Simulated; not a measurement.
# H₂ on a TiAl(101) slab cut from the P4/mmm phase: a line through an energy map

One line of a two-coordinate grid on H₂ on a TiAl(101) slab cut from the P4/mmm phase (12 atoms of substrate and one adsorbate in a 2 × 1 cell): height of the H2 axis above the plane of Al11 is varied, at distance H13-H14 = 0.650 Å.

Computed with an electronic-structure code (DFT PBE, scalar-relativistic, plane waves, PAW, unless a step's input says otherwise).

16 further runs of the same task are left out: 1 that didn't finish, 15 set aside as unsound or not needed. Runs told in other sessions of the task aren't counted.

## 1. Starting point

The structure is monoclinic, space group Pm (No. 6). The conventional cell has a = 4.958 Å, b = 5.644 Å, c = 22.687 Å, α = 90.00°, β = 90.00°, γ = 90.00°. Ti (site symmetry 1) has 3 Ti at 2.78 to 2.82 Å and 6 Al at 2.84 to 2.85 Å in its first shell of neighbours. Al (site symmetry m) has 3 Al at 2.77 to 2.82 Å and 6 Ti at 2.85 to 2.86 Å in its first shell of neighbours. Around Ti (site symmetry 1) lie 4 Ti at 2.74 to 2.82 Å and 8 Al at 2.84 to 2.91 Å. Al (site symmetry m) has 4 Al at 2.77 to 2.87 Å and 8 Ti at 2.80 to 2.86 Å in its first shell of neighbours. Ti (site symmetry 1) has 3 Ti at 2.74 to 2.82 Å and 6 Al at 2.80 to 2.87 Å and 2 H at 2.97 to 2.99 Å in its first shell of neighbours. Around Al (site symmetry m) lie 2 H at 1.14 Å. Only part of the 10 independent sites is listed.

As a file:

```
Ti Al H
1.0
     5.64371    0.00000    0.00000
     0.00000    4.95804    0.00000
     0.00000    0.00000   22.68715
Ti Al H
6 6 2
Direct
  0.00000 0.32393 0.17631
  0.50000 0.32393 0.17631
  0.00000 0.63765 0.27794
  0.50000 0.63765 0.27794
  0.00000 0.95948 0.37601
  0.50000 0.95948 0.37601
  0.25000 0.82393 0.17631
  0.75000 0.82393 0.17631
  0.25000 0.14017 0.27702
  0.75000 0.14017 0.27702
  0.25000 0.45653 0.38291
  0.75000 0.45653 0.38291
  0.19241 0.45653 0.43096
  0.30759 0.45653 0.43096
```

This is the geometry of the first run shown, built on a cell relaxed beforehand with the same method.

## 2. Plan of the line

Atoms count from 1 in the order of the input.

H2 lies flat over one site of a rigid substrate while its bond length and height are varied.

First coordinate, distance H13-H14: 8 values from 0.650 to 2.650 Å. Second coordinate, height of the H2 axis above the plane of Al11: 9 values from 0.45 to 3.60 Å.

Nothing else is relaxed. Points are written as (first, second).

## 3. The run at (0.650 Å, 1.09 Å)

A dipole layer in the vacuum cancels the field that periodic copies would set up if the slab's two faces differ.

input.yaml reads:

```yaml
crystal:
  lattice:
    - [5.6437148484, 0.0, 0.0]
    - [0.0, 4.9580382202, 0.0]
    - [0.0, 0.0, 22.6871503857]
  atoms:
    - { symbol: Ti, position: [0.0, 0.32392942, 0.1763112569] }
    - { symbol: Ti, position: [0.5, 0.32392942, 0.1763112569] }
    - { symbol: Al, position: [0.25, 0.82392942, 0.1763112569] }
    - { symbol: Al, position: [0.75, 0.82392942, 0.1763112569] }
    - { symbol: Ti, position: [0.0, 0.6376472275, 0.2779350623] }
    - { symbol: Ti, position: [0.5, 0.6376472275, 0.2779350623] }
    - { symbol: Al, position: [0.25, 0.1401678759, 0.27702018] }
    - { symbol: Al, position: [0.75, 0.1401678759, 0.27702018] }
    - { symbol: Ti, position: [0.0, 0.9594831277, 0.376005971] }
    - { symbol: Ti, position: [0.5, 0.9594831277, 0.376005971] }
    - { symbol: Al, position: [0.25, 0.4565330429, 0.3829106008] }
    - { symbol: Al, position: [0.75, 0.4565330429, 0.3829106008] }
    - { symbol: H, position: [0.1924138163, 0.4565330429, 0.4309554184] }
    - { symbol: H, position: [0.3075861837, 0.4565330429, 0.4309554184] }
basis:
  ecutwfc: 420
kpoints:
  mp_grid: { grid: [5, 6, 1] }
hamiltonian:
  xc: pbe
  pseudopotentials: { kind: paw, paw: { folder: soft_1 } }
scf:
  occupations: { method: gaussian, width: 0.1 }
output:
  forces: true
  eigenvalues: true
efield:
  axis: 3
  dipole_correction: true
  ramp_width: 0.04
```

Started as:

```sh
> dft run input.yaml --threads 4 --pin off --max-ram 12288MiB --backend cpu --events-out ev --progress --plain --runs-dir out
```

The log of the run, shortened:

```text
Warning: RAYON_NUM_THREADS=4 ignored (pool sized by the plan → 4); use --threads N
[...]
Pseudopotentials: kind: paw
Pseudopotential: Ti, paw, valence charge 12, recommended cutoff 420 eV (normal), <dir>
Pseudopotential: Al, paw, valence charge 3, recommended cutoff 420 eV (normal), <dir>
Pseudopotential: H, paw, valence charge 1, recommended cutoff 420 eV (normal), <dir>
Functional definition: PBE
[...]
Crystal: 14 atoms, lattice volume = 634.826 Å³
Basis set: ecut = 420 eV, 12453 PW (Γ), exchange–correlation on 80×72×320 points (8 copies of the dense FFT grid, shifted against one another)
Bands: 60, of which v1, the nominal top of the filled ones, is band 46 counted from 1 (45 counted from 0)
Symmetry: 2 space group operations
Space group: Pm (ITA 6), of the structure as read, at distance tolerance 8.6e-5 Å
k-points: 12 of 30 (time reversal used)
[...]
SCF iter   1: F=—  HF=-18253.028349 eV  |F-HF|=—  |Δ(HF+E_count)|=         —  Δρ=4.46e-2  dr2=5.10e1  ethr=3.10e-3  p=-0.000 e·Å  D=-3.98e-7 V/Å  ΔV_dip=0.00 eV  dr2_dipole=4.78e-1  V_vac-E_F(+/−)=7.66/7.66 eV  ⟨swp⟩=7.8  Hψ=3637  notcnv=0
[...]
SCF iter  12: F=-18245.784447 eV  HF=-18245.784447 eV  |F-HF|=2.40e-7  |Δ(HF+E_count)|=   1.43e-6  Δρ=3.18e-6  dr2=6.66e-8  ethr=1.09e-10  p=0.089 e·Å  D=2.53e-2 V/Å  ΔV_dip=-0.57 eV  dr2_dipole=2.20e-9  V_vac-E_F(+/−)=3.62/4.20 eV  ⟨swp⟩=19.7  Hψ=3958  notcnv=0
[...]
SCF converged after 12 iterations
Free energy (F): -18245.784447 eV
[...]
E sigma→0 (E₀):  -18245.743187 eV
Entropy (-TS):   -0.082521 eV (-5.894 meV/atom)
Fermi energy:    0.803053 eV
Dipole field:    D = 0.025285 V/Å  (p = 0.088706 e·Å, saw-weighted, corrected)
Work function:   Φ+ = 3.6242 eV   Φ− = 4.1979 eV
Levels:          The Fermi level and band energies are counted from a zero that moves with the ramp; work functions are not
[...]
--- Forces (eV/Å), atoms counted from 1 ---
  atom   1  Ti    -0.06262597     0.01444646     0.32120396
  atom   2  Ti     0.06262597     0.01444646     0.32120396
  atom   3  Al     0.00000000     0.04917507    -0.24384311
  atom   4  Al     0.00000000     0.01903055    -0.31603270
  atom   5  Ti     0.07745179    -0.04223341     0.15201485
  atom   6  Ti    -0.07745179    -0.04223341     0.15201485
  atom   7  Al     0.00000000    -0.11414031    -0.14004569
  atom   8  Al     0.00000000    -0.06218831     0.02989107
[...]
--- Band table (eV; the first three rows and the last of 12) ---
[...]
```

Run time: 16 s. Hardware: 4 threads of Arm Neoverse V2, shared host; peak memory 1.2 GiB.

From the log: work function 3.62 eV (top face), 4.20 eV (bottom face); dipole along +c 0.089 e·Å per cell.

## 4. The run at (0.650 Å, 1.41 Å)

input.yaml: that of step 3 with these lines changed.

```diff
@@ -18,4 +18,4 @@
     - { symbol: Al, position: [0.75, 0.4565330429, 0.3829106008] }
-    - { symbol: H, position: [0.1924138163, 0.4565330429, 0.4309554184] }
-    - { symbol: H, position: [0.3075861837, 0.4565330429, 0.4309554184] }
+    - { symbol: H, position: [0.1924138163, 0.4565330429, 0.4450603189] }
+    - { symbol: H, position: [0.3075861837, 0.4565330429, 0.4450603189] }
 basis:
```

Started as:

```sh
> dft run input.yaml --threads 4 --pin off --max-ram 12288MiB --backend cpu --events-out ev --progress --plain --runs-dir out
```

The log of the run, shortened:

```text
[...]
SCF converged after 12 iterations
Free energy (F): -18250.969890 eV
[...]
E sigma→0 (E₀):  -18250.928836 eV
Entropy (-TS):   -0.082107 eV (-5.865 meV/atom)
Fermi energy:    0.872089 eV
Dipole field:    D = 0.032469 V/Å  (p = 0.113911 e·Å, saw-weighted, corrected)
Work function:   Φ+ = 3.4562 eV   Φ− = 4.1928 eV
Levels:          The Fermi level and band energies are counted from a zero that moves with the ramp; work functions are not
[...]
--- Forces (eV/Å), atoms counted from 1 ---
  atom   1  Ti    -0.06247395     0.01010018     0.30514535
  atom   2  Ti     0.06247395     0.01010018     0.30514535
  atom   3  Al     0.00000000     0.04477919    -0.24693395
  atom   4  Al     0.00000000     0.01273135    -0.30687666
  atom   5  Ti     0.08727512    -0.07232510     0.14184269
  atom   6  Ti    -0.08727512    -0.07232510     0.14184269
  atom   7  Al     0.00000000    -0.07422955    -0.14321142
  atom   8  Al     0.00000000    -0.05233786     0.04277182
[...]
--- Band table (eV; the first three rows and the last of 12) ---
[...]
```

Run time: 16 s. Hardware: 4 threads of Arm Neoverse V2, shared host; peak memory 1.2 GiB.

Read from this run: work function 3.46 eV (top face), 4.19 eV (bottom face); dipole along +c 0.114 e·Å per cell.

## 5. Point (0.650 Å, 1.73 Å)

input.yaml: that of step 4 with these lines changed.

```diff
@@ -18,4 +18,4 @@
     - { symbol: Al, position: [0.75, 0.4565330429, 0.3829106008] }
-    - { symbol: H, position: [0.1924138163, 0.4565330429, 0.4450603189] }
-    - { symbol: H, position: [0.3075861837, 0.4565330429, 0.4450603189] }
+    - { symbol: H, position: [0.1924138163, 0.4565330429, 0.4591652195] }
+    - { symbol: H, position: [0.3075861837, 0.4565330429, 0.4591652195] }
 basis:
```

Started as:

```sh
> dft run input.yaml --threads 4 --pin off --max-ram 12288MiB --backend cpu --events-out ev --progress --plain --runs-dir out
```

The log of the run, shortened:

```text
Warning: RAYON_NUM_THREADS=4 ignored (pool sized by the plan → 4); use --threads N
[...]
Pseudopotentials: kind: paw
Pseudopotential: Ti, paw, valence charge 12, recommended cutoff 420 eV (normal), <dir>
Pseudopotential: Al, paw, valence charge 3, recommended cutoff 420 eV (normal), <dir>
Pseudopotential: H, paw, valence charge 1, recommended cutoff 420 eV (normal), <dir>
Functional definition: PBE
[...]
Crystal: 14 atoms, lattice volume = 634.826 Å³
Basis set: ecut = 420 eV, 12453 PW (Γ), exchange–correlation on 80×72×320 points (8 copies of the dense FFT grid, shifted against one another)
Bands: 60, of which v1, the nominal top of the filled ones, is band 46 counted from 1 (45 counted from 0)
Symmetry: 2 space group operations
Space group: Pm (ITA 6), of the structure as read, at distance tolerance 8.6e-5 Å
k-points: 12 of 30 (time reversal used)
[...]
SCF converged after 12 iterations
Free energy (F): -18252.287886 eV
[...]
E sigma→0 (E₀):  -18252.247977 eV
Entropy (-TS):   -0.079819 eV (-5.701 meV/atom)
Fermi energy:    0.888632 eV
Dipole field:    D = 0.033276 V/Å  (p = 0.116740 e·Å, saw-weighted, corrected)
Work function:   Φ+ = 3.4271 eV   Φ− = 4.1820 eV
Levels:          The Fermi level and band energies are counted from a zero that moves with the ramp; work functions are not
[...]
--- Forces (eV/Å), atoms counted from 1 ---
  atom   1  Ti    -0.04975526     0.00299733     0.29079874
  atom   2  Ti     0.04975526     0.00299733     0.29079874
  atom   3  Al     0.00000000     0.02442438    -0.26904287
  atom   4  Al     0.00000000     0.01121145    -0.29823299
  atom   5  Ti     0.06553650    -0.07734917     0.08482901
  atom   6  Ti    -0.06553650    -0.07734917     0.08482901
  atom   7  Al     0.00000000    -0.00892935    -0.11036870
  atom   8  Al     0.00000000    -0.03093885     0.04439696
[...]
--- Band table (eV; the first three rows and the last of 12) ---
[...]
```

Wall time 16 s (4 threads of Arm Neoverse V2, shared host); peak memory 1.2 GiB.

This gives work function 3.43 eV (top face), 4.18 eV (bottom face); dipole along +c 0.117 e·Å per cell.

## 6. Grid point (0.650 Å, 2.05 Å)

input.yaml: that of step 5 with these lines changed.

```diff
@@ -18,4 +18,4 @@
     - { symbol: Al, position: [0.75, 0.4565330429, 0.3829106008] }
-    - { symbol: H, position: [0.1924138163, 0.4565330429, 0.4591652195] }
-    - { symbol: H, position: [0.3075861837, 0.4565330429, 0.4591652195] }
+    - { symbol: H, position: [0.1924138163, 0.4565330429, 0.47327012] }
+    - { symbol: H, position: [0.3075861837, 0.4565330429, 0.47327012] }
 basis:
```

Started as:

```sh
> dft run input.yaml --threads 4 --pin off --max-ram 12288MiB --backend cpu --events-out ev --progress --plain --runs-dir out
```

The log of the run, shortened:

```text
Warning: RAYON_NUM_THREADS=4 ignored (pool sized by the plan → 4); use --threads N
[...]
Pseudopotentials: kind: paw
Pseudopotential: Ti, paw, valence charge 12, recommended cutoff 420 eV (normal), <dir>
Pseudopotential: Al, paw, valence charge 3, recommended cutoff 420 eV (normal), <dir>
Pseudopotential: H, paw, valence charge 1, recommended cutoff 420 eV (normal), <dir>
Functional definition: PBE
[...]
Crystal: 14 atoms, lattice volume = 634.826 Å³
Basis set: ecut = 420 eV, 12453 PW (Γ), exchange–correlation on 80×72×320 points (8 copies of the dense FFT grid, shifted against one another)
Bands: 60, of which v1, the nominal top of the filled ones, is band 46 counted from 1 (45 counted from 0)
Symmetry: 2 space group operations
Space group: Pm (ITA 6), of the structure as read, at distance tolerance 8.6e-5 Å
k-points: 12 of 30 (time reversal used)
[...]
SCF converged after 12 iterations
Free energy (F): -18252.789377 eV
[...]
E sigma→0 (E₀):  -18252.750813 eV
Entropy (-TS):   -0.077127 eV (-5.509 meV/atom)
Fermi energy:    0.834360 eV
Dipole field:    D = 0.026456 V/Å  (p = 0.092814 e·Å, saw-weighted, corrected)
Work function:   Φ+ = 3.5778 eV   Φ− = 4.1780 eV
Levels:          The Fermi level and band energies are counted from a zero that moves with the ramp; work functions are not
[...]
--- Forces (eV/Å), atoms counted from 1 ---
  atom   1  Ti    -0.03045853    -0.00304756     0.29272553
  atom   2  Ti     0.03045853    -0.00304756     0.29272553
  atom   3  Al     0.00000000     0.01365893    -0.29209028
  atom   4  Al     0.00000000     0.00467891    -0.30065577
  atom   5  Ti     0.02961936    -0.04710096     0.02265137
  atom   6  Ti    -0.02961936    -0.04710096     0.02265137
  atom   7  Al     0.00000000     0.02027020    -0.06256507
  atom   8  Al     0.00000000    -0.00984752     0.03418089
[...]
--- Band table (eV; the first three rows and the last of 12) ---
[...]
```

It took 16 s on 4 threads of Arm Neoverse V2, shared host; peak memory 1.2 GiB.

From the log: work function 3.58 eV (top face), 4.18 eV (bottom face); dipole along +c 0.093 e·Å per cell.

## 7. The run at (0.650 Å, 2.60 Å)

input.yaml: that of step 6 with these lines changed.

```diff
@@ -18,4 +18,4 @@
     - { symbol: Al, position: [0.75, 0.4565330429, 0.3829106008] }
-    - { symbol: H, position: [0.1924138163, 0.4565330429, 0.47327012] }
-    - { symbol: H, position: [0.3075861837, 0.4565330429, 0.47327012] }
+    - { symbol: H, position: [0.1924138163, 0.4565330429, 0.4975129178] }
+    - { symbol: H, position: [0.3075861837, 0.4565330429, 0.4975129178] }
 basis:
```

Started as:

```sh
> dft run input.yaml --threads 4 --pin off --max-ram 12288MiB --backend cpu --events-out ev --progress --plain --runs-dir out
```

The log of the run, shortened:

```text
[...]
SCF converged after 11 iterations
Free energy (F): -18253.249433 eV
[...]
E sigma→0 (E₀):  -18253.212297 eV
Entropy (-TS):   -0.074271 eV (-5.305 meV/atom)
Fermi energy:    0.698073 eV
Dipole field:    D = 0.010708 V/Å  (p = 0.037567 e·Å, saw-weighted, corrected)
Work function:   Φ+ = 3.9375 eV   Φ− = 4.1804 eV
Levels:          The Fermi level and band energies are counted from a zero that moves with the ramp; work functions are not
[...]
--- Forces (eV/Å), atoms counted from 1 ---
  atom   1  Ti    -0.00919009    -0.00405203     0.29982652
  atom   2  Ti     0.00919009    -0.00405203     0.29982652
  atom   3  Al     0.00000000     0.00794220    -0.30177518
  atom   4  Al     0.00000000     0.00029861    -0.30532471
  atom   5  Ti     0.00604612    -0.00782458    -0.01321403
  atom   6  Ti    -0.00604612    -0.00782458    -0.01321403
  atom   7  Al     0.00000000     0.01464562    -0.01474800
  atom   8  Al     0.00000000    -0.00037216     0.01439392
[...]
--- Band table (eV; the first three rows and the last of 12) ---
[...]
```

Wall time 15 s (4 threads of Arm Neoverse V2, shared host); peak memory 1.2 GiB.

Read from this run: work function 3.94 eV (top face), 4.18 eV (bottom face); dipole along +c 0.038 e·Å per cell.

## 8. Grid point (0.650 Å, 3.00 Å)

input.yaml: that of step 7 with these lines changed.

```diff
@@ -18,4 +18,4 @@
     - { symbol: Al, position: [0.75, 0.4565330429, 0.3829106008] }
-    - { symbol: H, position: [0.1924138163, 0.4565330429, 0.4975129178] }
-    - { symbol: H, position: [0.3075861837, 0.4565330429, 0.4975129178] }
+    - { symbol: H, position: [0.1924138163, 0.4565330429, 0.5151440435] }
+    - { symbol: H, position: [0.3075861837, 0.4565330429, 0.5151440435] }
 basis:
```

Started as:

```sh
> dft run input.yaml --threads 4 --pin off --max-ram 12288MiB --backend cpu --events-out ev --progress --plain --runs-dir out
```

The log of the run, shortened:

```text
[...]
SCF converged after 11 iterations
Free energy (F): -18253.397144 eV
[...]
E sigma→0 (E₀):  -18253.360558 eV
Entropy (-TS):   -0.073171 eV (-5.226 meV/atom)
Fermi energy:    0.633537 eV
Dipole field:    D = 0.003338 V/Å  (p = 0.011710 e·Å, saw-weighted, corrected)
Work function:   Φ+ = 4.1060 eV   Φ− = 4.1817 eV
Levels:          The Fermi level and band energies are counted from a zero that moves with the ramp; work functions are not
[...]
--- Forces (eV/Å), atoms counted from 1 ---
  atom   1  Ti    -0.00354474    -0.00470894     0.30178450
  atom   2  Ti     0.00354474    -0.00470894     0.30178450
  atom   3  Al     0.00000000     0.00557355    -0.30289245
  atom   4  Al     0.00000000     0.00206130    -0.30462282
  atom   5  Ti     0.00214350    -0.00096039    -0.00746282
  atom   6  Ti    -0.00214350    -0.00096039    -0.00746282
  atom   7  Al     0.00000000     0.00820100    -0.00374322
  atom   8  Al     0.00000000    -0.00005780     0.00616497
[...]
--- Band table (eV; the first three rows and the last of 12) ---
[...]
```

It took 15 s on 4 threads of Arm Neoverse V2, shared host; peak memory 1.2 GiB.

Read from this run: work function 4.11 eV (top face), 4.18 eV (bottom face); dipole along +c 0.012 e·Å per cell.

## 9. Point (0.650 Å, 3.60 Å)

input.yaml: that of step 8 with these lines changed.

```diff
@@ -18,4 +18,4 @@
     - { symbol: Al, position: [0.75, 0.4565330429, 0.3829106008] }
-    - { symbol: H, position: [0.1924138163, 0.4565330429, 0.5151440435] }
-    - { symbol: H, position: [0.3075861837, 0.4565330429, 0.5151440435] }
+    - { symbol: H, position: [0.1924138163, 0.4565330429, 0.5415907321] }
+    - { symbol: H, position: [0.3075861837, 0.4565330429, 0.5415907321] }
 basis:
```

Started as:

```sh
> dft run input.yaml --threads 4 --pin off --max-ram 12288MiB --backend cpu --events-out ev --progress --plain --runs-dir out
```

The log of the run, shortened:

```text
Warning: RAYON_NUM_THREADS=4 ignored (pool sized by the plan → 4); use --threads N
[...]
Pseudopotentials: kind: paw
Pseudopotential: Ti, paw, valence charge 12, recommended cutoff 420 eV (normal), <dir>
Pseudopotential: Al, paw, valence charge 3, recommended cutoff 420 eV (normal), <dir>
Pseudopotential: H, paw, valence charge 1, recommended cutoff 420 eV (normal), <dir>
Functional definition: PBE
[...]
Crystal: 14 atoms, lattice volume = 634.826 Å³
Basis set: ecut = 420 eV, 12453 PW (Γ), exchange–correlation on 80×72×320 points (8 copies of the dense FFT grid, shifted against one another)
Bands: 60, of which v1, the nominal top of the filled ones, is band 46 counted from 1 (45 counted from 0)
Symmetry: 2 space group operations
Space group: Pm (ITA 6), of the structure as read, at distance tolerance 8.6e-5 Å
k-points: 12 of 30 (time reversal used)
[...]
SCF converged after 11 iterations
Free energy (F): -18253.472362 eV
[...]
E sigma→0 (E₀):  -18253.436151 eV
Entropy (-TS):   -0.072422 eV (-5.173 meV/atom)
Fermi energy:    0.583505 eV
Dipole field:    D = -0.002232 V/Å  (p = -0.007830 e·Å, saw-weighted, corrected)
Work function:   Φ+ = 4.2331 eV   Φ− = 4.1824 eV
Levels:          The Fermi level and band energies are counted from a zero that moves with the ramp; work functions are not
[...]
--- Forces (eV/Å), atoms counted from 1 ---
  atom   1  Ti    -0.00078051    -0.00501173     0.30312363
  atom   2  Ti     0.00078051    -0.00501173     0.30312363
  atom   3  Al     0.00000000     0.00447275    -0.30312950
  atom   4  Al     0.00000000     0.00358077    -0.30359414
  atom   5  Ti     0.00053281     0.00029389    -0.00070213
  atom   6  Ti    -0.00053281     0.00029389    -0.00070213
  atom   7  Al     0.00000000     0.00297703    -0.00010238
  atom   8  Al     0.00000000     0.00003876     0.00127086
[...]
--- Band table (eV; the first three rows and the last of 12) ---
[...]
```

Wall time 15 s (4 threads of Arm Neoverse V2, shared host); peak memory 1.2 GiB.

From the log: work function 4.23 eV (top face), 4.18 eV (bottom face); dipole along +c -0.008 e·Å per cell.

## 10. What came out

| height of the H2 axis above the plane of Al11 (Å) | step | energy (eV) | slope (eV per Å) | work function of the top face (eV) | dipole moment (e·Å) |
| --- | --- | --- | --- | --- | --- |
| 1.09 | 3 | 7.69 | −30.0 | 3.62 | 0.089 |
| 1.41 | 4 | 2.50 | −7.4 | 3.46 | 0.114 |
| 1.73 | 5 | 1.18 | −2.2 | 3.43 | 0.117 |
| 2.05 | 6 | 0.68 | −1.2 | 3.58 | 0.093 |
| 2.60 | 7 | 0.22 | −0.5 | 3.94 | 0.038 |
| 3.00 | 8 | 0.08 | −0.2 | 4.11 | 0.012 |
| 3.60 | 9 | 0.00 | −0.1 | 4.23 | −0.008 |

Energies count from the lowest point of the line. Slopes come from the forces (and the stress, where the cell changes), not from differences of energies.

In words: Along this line the energy keeps falling to 3.60 Å, the edge of the range. The highest point computed, at 1.09 Å, lies 7.69 eV above the lowest. This is one cut through a surface in two coordinates; the map's lowest point lies off it. The runs have no spin polarisation; an open-shell atom or a torn bond's fragment regains its moment more than about 2.3 Å from its partners, so points where that holds lie too high, by up to some tenths of an eV; an intact closed-shell molecule is not affected. Where forces pass 15 eV/Å atoms stand far too close, the PAW spheres overlap strongly and those numbers are rough.
